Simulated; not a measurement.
# C2H6FNSi: a spread of methods and bases, part 2 of 2

Gaussian basis; the settings change from run to run.

### 7 rPW86-PBE/aug-cc-pVDZ

Set apart from the defaults: atoms shaken by 0.03 Å, D4 dispersion.

Input file in.yaml:

```yaml
crystal:
  periodic: [false, false, false]
  atoms:
    - {symbol: C, position_ang: [-0.862658, 2.013089, 0.174072]}
    - {symbol: C, position_ang: [-0.209706, 0.773855, 0.396839]}
    - {symbol: F, position_ang: [0.438905, 0.572086, 1.483767]}
    - {symbol: N, position_ang: [-0.119822, -0.230200, -0.458193]}
    - {symbol: Si, position_ang: [0.740615, -1.716336, -0.107941]}
    - {symbol: H, position_ang: [-0.886983, 2.726222, 0.982253]}
    - {symbol: H, position_ang: [-1.312169, 2.251525, -0.711556]}
    - {symbol: H, position_ang: [-0.600039, -0.175979, -1.375968]}
    - {symbol: H, position_ang: [0.068659, -2.410702, 1.015927]}
    - {symbol: H, position_ang: [2.157935, -1.463364, 0.130050]}
    - {symbol: H, position_ang: [0.583911, -2.524547, -1.407918]}
basis:
  gaussian: {orbitals: aug-cc-pVDZ}
hamiltonian: {xc: {name: rPW86-PBE}, dispersion: d4}
output: {forces: true}
```

The run is started by

```bash
$ dft run in.yaml --threads 4 --pin off --events-out ev --progress --plain --max-ram 10444MiB
```

Standard output, cut to the lines that bear on the results:

```text
Functional definition: rPW86-PBE
  name "rPW86-PBE"
  cite "Murray, Lee & Langreth, J. Chem. Theory Comput. 5, 2754 (2009) doi:10.1021/ct900365q"
  cite "Perdew, Burke & Ernzerhof, Phys. Rev. Lett. 77, 3865 (1996) doi:10.1103/PhysRevLett.77.3865"
  parent pbe
[...]
1595 factors; their error is unknown
[...]
mean field -14276.53612846 eV, -524.6530257372 hartree, gradient 2.7e-5 eV, S^2 0.000000; 0 other end points of the search recorded, 0 dependent functions left out
[...]
reference -14276.53634236 eV, -524.6530335979 hartree; 24, 24 occupied and 149, 149 virtual orbitals, 1595 factors
Total energy: -14276.77957743 eV, -524.6619723219 hartree
Atom 0 at    -0.862658     2.013089     0.174072 Å, force     2.477925    -3.041242     3.026520 eV/Å
Atom 1 at    -0.209706     0.773855     0.396839 Å, force    -3.707859     5.855320    -2.884202 eV/Å
Atom 2 at     0.438905     0.572086     1.483767 Å, force     1.910998    -0.820360     3.594293 eV/Å
Atom 3 at    -0.119822    -0.230200    -0.458193 Å, force    -0.238647    -1.980285    -2.594784 eV/Å
Atom 4 at     0.740615    -1.716336    -0.107941 Å, force    -0.236446    -1.206308    -0.894138 eV/Å
Atom 5 at    -0.886983     2.726222     0.982253 Å, force     0.075771     0.329161     0.342330 eV/Å
Atom 6 at    -1.312169     2.251525    -0.711556 Å, force    -1.337502     0.442035    -2.590675 eV/Å
Atom 7 at    -0.600039    -0.175979    -1.375968 Å, force     0.270738     0.331180     0.920981 eV/Å
Atom 8 at     0.068659    -2.410702     1.015927 Å, force     0.030469    -0.239609     0.297058 eV/Å
Atom 9 at     2.157935    -1.463364     0.130050 Å, force     0.707279     0.068352     0.253805 eV/Å
Atom 10 at     0.583911    -2.524547    -1.407918 Å, force     0.047273     0.261757     0.528813 eV/Å
Dipole moment:     0.010893    -0.311757    -0.290007 e Å
```

Run time: 5.5 s. Hardware: 4 threads, shared host; peak memory 0.3 GiB.

Largest force 7.507 eV/Å, dipole 2.05 D.

### 8 r2SCAN0/ANO-RCC-VTZP

This run has charge +1, multiplicity 2, atoms shaken by 0.15 Å, density fitting with def2-universal-jkfit, D3(BJ) dispersion, the search for lower states set to full.

Input file in.yaml:

```yaml
crystal:
  periodic: [false, false, false]
  atoms:
    - {symbol: C, position_ang: [-0.767271, 1.937991, 0.048782]}
    - {symbol: C, position_ang: [-0.124657, 0.809120, 0.383072]}
    - {symbol: F, position_ang: [0.617504, 0.542845, 1.452516]}
    - {symbol: N, position_ang: [-0.144144, -0.265021, -0.787487]}
    - {symbol: Si, position_ang: [0.638753, -1.556365, -0.027920]}
    - {symbol: H, position_ang: [-1.139915, 2.843627, 0.726489]}
    - {symbol: H, position_ang: [-1.391626, 2.215704, -0.828710]}
    - {symbol: H, position_ang: [-0.733891, -0.105633, -1.451509]}
    - {symbol: H, position_ang: [0.116955, -2.597760, 0.795242]}
    - {symbol: H, position_ang: [2.087796, -1.548847, 0.083865]}
    - {symbol: H, position_ang: [0.752204, -2.382759, -1.139187]}
basis:
  gaussian: {orbitals: ANO-RCC-VTZP, fitting: {mean_field: def2-universal-jkfit}}
total_charge: 1
magnetization: {spin_polarized: true, initial_magnetization: 1}
hamiltonian: {xc: {name: r2SCAN0}, dispersion: d3bj}
scf: {lower_state_search: full}
```

Launched as before.

Standard output, cut to the lines that bear on the results:

```text
Warning: the engine holds no damping parameters fitted to this dispersion correction and functional, so the run takes those fitted to r2scan0 beside the three-body term, which d3bj leaves out (hamiltonian.dispersion, under Limitations)
Functional definition: r2SCAN0
  name "r2SCAN0"
  cite "Bursch, Neugebauer, Ehlert & Grimme, J. Chem. Phys. 156, 134105 (2022) doi:10.1063/5.0086040"
  cite "Furness, Kaplan, Ning, Perdew & Sun, J. Phys. Chem. Lett. 11, 8208 (2020) doi:10.1021/acs.jpclett.0c02405"
  cite "Furness, Kaplan, Ning, Perdew & Sun, J. Phys. Chem. Lett. 11, 9248 (2020) doi:10.1021/acs.jpclett.0c03077"
  parent r2scan
[...]
540 factors; integrals over basis functions are off by at most 5.6e-1 eV
[...]
mean field -14262.64715232 eV, -524.1426152781 hartree, gradient 1.0e-5 eV, S^2 0.792105; 7 other end points of the search recorded, 0 dependent functions left out
reference -14262.64716527 eV, -524.1426157541 hartree; 24, 23 occupied and 214, 215 virtual orbitals, 540 factors
Total energy: -14262.71747971 eV, -524.1451997623 hartree
Relativity: scalar
```

Run time: 57 s. Hardware: 4 threads, shared host; peak memory 0.95 GiB.

⟨S²⟩ 0.792.

### 9 B2GP-PLYP/6-31++G**

Set apart from the defaults: atoms shaken by 0.15 Å, the search for lower states set to light.

Input file in.yaml:

```yaml
crystal:
  periodic: [false, false, false]
  atoms:
    - {symbol: C, position_ang: [-1.024377, 2.045274, 0.142834]}
    - {symbol: C, position_ang: [-0.003224, 0.999659, 0.461725]}
    - {symbol: F, position_ang: [0.296885, 0.552878, 1.407548]}
    - {symbol: N, position_ang: [-0.058493, -0.236287, -0.569778]}
    - {symbol: Si, position_ang: [0.710554, -1.726323, -0.273123]}
    - {symbol: H, position_ang: [-0.887862, 2.813855, 1.029287]}
    - {symbol: H, position_ang: [-1.256585, 2.374084, -0.754274]}
    - {symbol: H, position_ang: [-0.579117, 0.021398, -1.581678]}
    - {symbol: H, position_ang: [0.301268, -2.446463, 1.021860]}
    - {symbol: H, position_ang: [2.222551, -1.427078, 0.045833]}
    - {symbol: H, position_ang: [0.574796, -2.429250, -1.467599]}
basis:
  gaussian: {orbitals: "6-31++G**"}
hamiltonian: {xc: {name: B2GP-PLYP}}
scf: {lower_state_search: light}
```

Launched as before.

Standard output, cut to the lines that bear on the results:

```text
Functional definition: B2GP-PLYP
  name "B2GP-PLYP"
  cite "Karton, Tarnopolsky, Lamère, Schatz & Martin, J. Phys. Chem. A 112, 12868 (2008) doi:10.1021/jp801805p"
  cite "Becke, Phys. Rev. A 38, 3098 (1988) doi:10.1103/PhysRevA.38.3098"
  cite "Lee, Yang & Parr, Phys. Rev. B 37, 785 (1988) doi:10.1103/PhysRevB.37.785"
[...]
1196 factors; integrals over basis functions are off by at most 1.6e-3 eV
[...]
mean field -14230.34105916 eV, -522.9553882525 hartree, gradient 6.5e-7 eV, S^2 0.000000; 0 other end points of the search recorded, 0 dependent functions left out; unrestricted orbitals would lower it
9 core orbitals not correlated: weight in the atoms' cores, before any rotation towards them, 1.000 or more for the frozen orbitals, at most 0.000 for the correlated occupied ones
reference -14230.34123056 eV, -522.9553945513 hartree; 15, 15 occupied and 111, 111 virtual orbitals, 1196 factors
second order -22.85995972 eV of doubles, -0.00000000 eV of singles
Total energy: -14238.57081606 eV, -523.2578262402 hartree
```

Run time: 2.6 s. Hardware: 4 threads, shared host; peak memory 0.28 GiB.

### 10 CAM-B3LYP/ANO-RCC-VTZP

This run has finite nuclei.

Input file in.yaml:

```yaml
crystal:
  periodic: [false, false, false]
  atoms:
    - {symbol: C, position_ang: [-0.840952, 2.006517, 0.192274]}
    - {symbol: C, position_ang: [-0.229349, 0.840151, 0.357300]}
    - {symbol: F, position_ang: [0.403599, 0.569058, 1.511107]}
    - {symbol: N, position_ang: [-0.112491, -0.223142, -0.493791]}
    - {symbol: Si, position_ang: [0.728005, -1.708220, -0.148838]}
    - {symbol: H, position_ang: [-0.829211, 2.736641, 0.986304]}
    - {symbol: H, position_ang: [-1.351696, 2.232183, -0.732075]}
    - {symbol: H, position_ang: [-0.563434, -0.095659, -1.384122]}
    - {symbol: H, position_ang: [0.136701, -2.424459, 1.007772]}
    - {symbol: H, position_ang: [2.170815, -1.481617, 0.110756]}
    - {symbol: H, position_ang: [0.553412, -2.508551, -1.385985]}
basis:
  gaussian: {orbitals: ANO-RCC-VTZP, nuclear_model: gaussian}
hamiltonian: {xc: {name: CAM-B3LYP}}
output: {forces: true}
```

Same command.

Standard output, cut to the lines that bear on the results:

```text
Functional definition: CAM-B3LYP
  name "CAM-B3LYP"
  cite "Yanai, Tew & Handy, Chem. Phys. Lett. 393, 51 (2004) doi:10.1016/j.cplett.2004.06.011"
  cite "Iikura, Tsuneda, Yanai & Hirao, J. Chem. Phys. 115, 3540 (2001) doi:10.1063/1.1383587"
  cite "Becke, Phys. Rev. A 38, 3098 (1988) doi:10.1103/PhysRevA.38.3098"
  cite "Lee, Yang & Parr, Phys. Rev. B 37, 785 (1988) doi:10.1103/PhysRevB.37.785"
  cite "Vosko, Wilk & Nusair, Can. J. Phys. 58, 1200 (1980) doi:10.1139/p80-159"
[...]
  # Exact exchange under (alpha + beta erf(omega r))/r, Becke's under what is left of 1/r.
[...]
1578 factors; their error is unknown
475 factors; integrals over basis functions are off by at most 1.1e-5 eV
[...]
mean field -14277.77202276 eV, -524.6984440148 hartree, gradient 2.3e-5 eV, S^2 0.000000; 0 other end points of the search recorded, 0 dependent functions left out
[...]
Atom 1 at    -0.229349     0.840151     0.357300 Å, force    -0.266863     0.424162    -0.160726 eV/Å
Atom 2 at     0.403599     0.569058     1.511107 Å, force     0.067797    -0.016997     0.136264 eV/Å
Atom 3 at    -0.112491    -0.223142    -0.493791 Å, force    -0.012338    -0.045266    -0.076563 eV/Å
Atom 4 at     0.728005    -1.708220    -0.148838 Å, force     0.093397    -0.208164    -0.006670 eV/Å
Atom 5 at    -0.829211     2.736641     0.986304 Å, force     0.000115    -0.070174    -0.073627 eV/Å
Atom 6 at    -1.351696     2.232183    -0.732075 Å, force     0.051934    -0.028725     0.088387 eV/Å
Atom 7 at    -0.563434    -0.095659    -1.384122 Å, force     0.023986    -0.010833     0.043299 eV/Å
Atom 8 at     0.136701    -2.424459     1.007772 Å, force     0.058769     0.082893    -0.114060 eV/Å
Atom 9 at     2.170815    -1.481617     0.110756 Å, force    -0.150556    -0.014172    -0.021716 eV/Å
Atom 10 at     0.553412    -2.508551    -1.385985 Å, force     0.019356     0.075461     0.123183 eV/Å
Dipole moment:    -0.105509    -0.116469    -0.362474 e Å
```

Run time: 15 s. Hardware: 4 threads, shared host; peak memory 1.1 GiB.

Largest force 0.526 eV/Å, dipole 1.90 D.

### 11 All runs side by side

```csv
level,charge,multiplicity,geometry,functions,energy (eV),time
CAM-B3LYP/cc-pVDZ,0,1,scaled,104,-14253.296,6 s
r2SCAN/def2-mTZVP,0,1,shaken,116,-14249.220,11 s
wB97X-V/def2-TZVP,0,1,shaken,197,-14252.555,33 s
LC-wPBE/pcseg-2,-1,2,"relaxed, point charge",238,-14252.608,20 s
BHLYP/pcseg-2,0,1,relaxed,238,-14256.183,2.8 s
rPW86-PBE/aug-cc-pVDZ,0,1,shaken,173,-14276.780,5.5 s
r2SCAN0/ANO-RCC-VTZP,1,2,shaken,238,-14262.717,57 s
B2GP-PLYP/6-31++G**,0,1,shaken,135,-14238.571,2.6 s
CAM-B3LYP/ANO-RCC-VTZP,0,1,relaxed,238,-14277.772,15 s
```

### 12 Summary of results

The summary covers parts 1 to 2.

| quantity | value |
| --- | --- |
| runs | 9 |
| quickest | B2GP-PLYP/6-31++G**, 2.6 s |
| slowest | r2SCAN0/ANO-RCC-VTZP, 57 s |
| spread of total energies, same state and geometry | 21.6 eV |

r2SCAN0/ANO-RCC-VTZP took 22 times as long as B2GP-PLYP/6-31++G**. The jobs differ in tasks and options as well as level. The totals spread over 22 eV; they can't be compared across methods or bases. Some of these runs are scalar-relativistic and others not, which shifts the totals of all-electron atoms past neon by eV; core potentials, where a basis has them, take the core out of the total altogether. At the PBE0-D4/def2-TZVP geometry and in the same state, runs without warnings or point charges leave forces up to 0.53 eV/Å (CAM-B3LYP/ANO-RCC-VTZP), against 16.0 eV/Å where the atoms were moved.
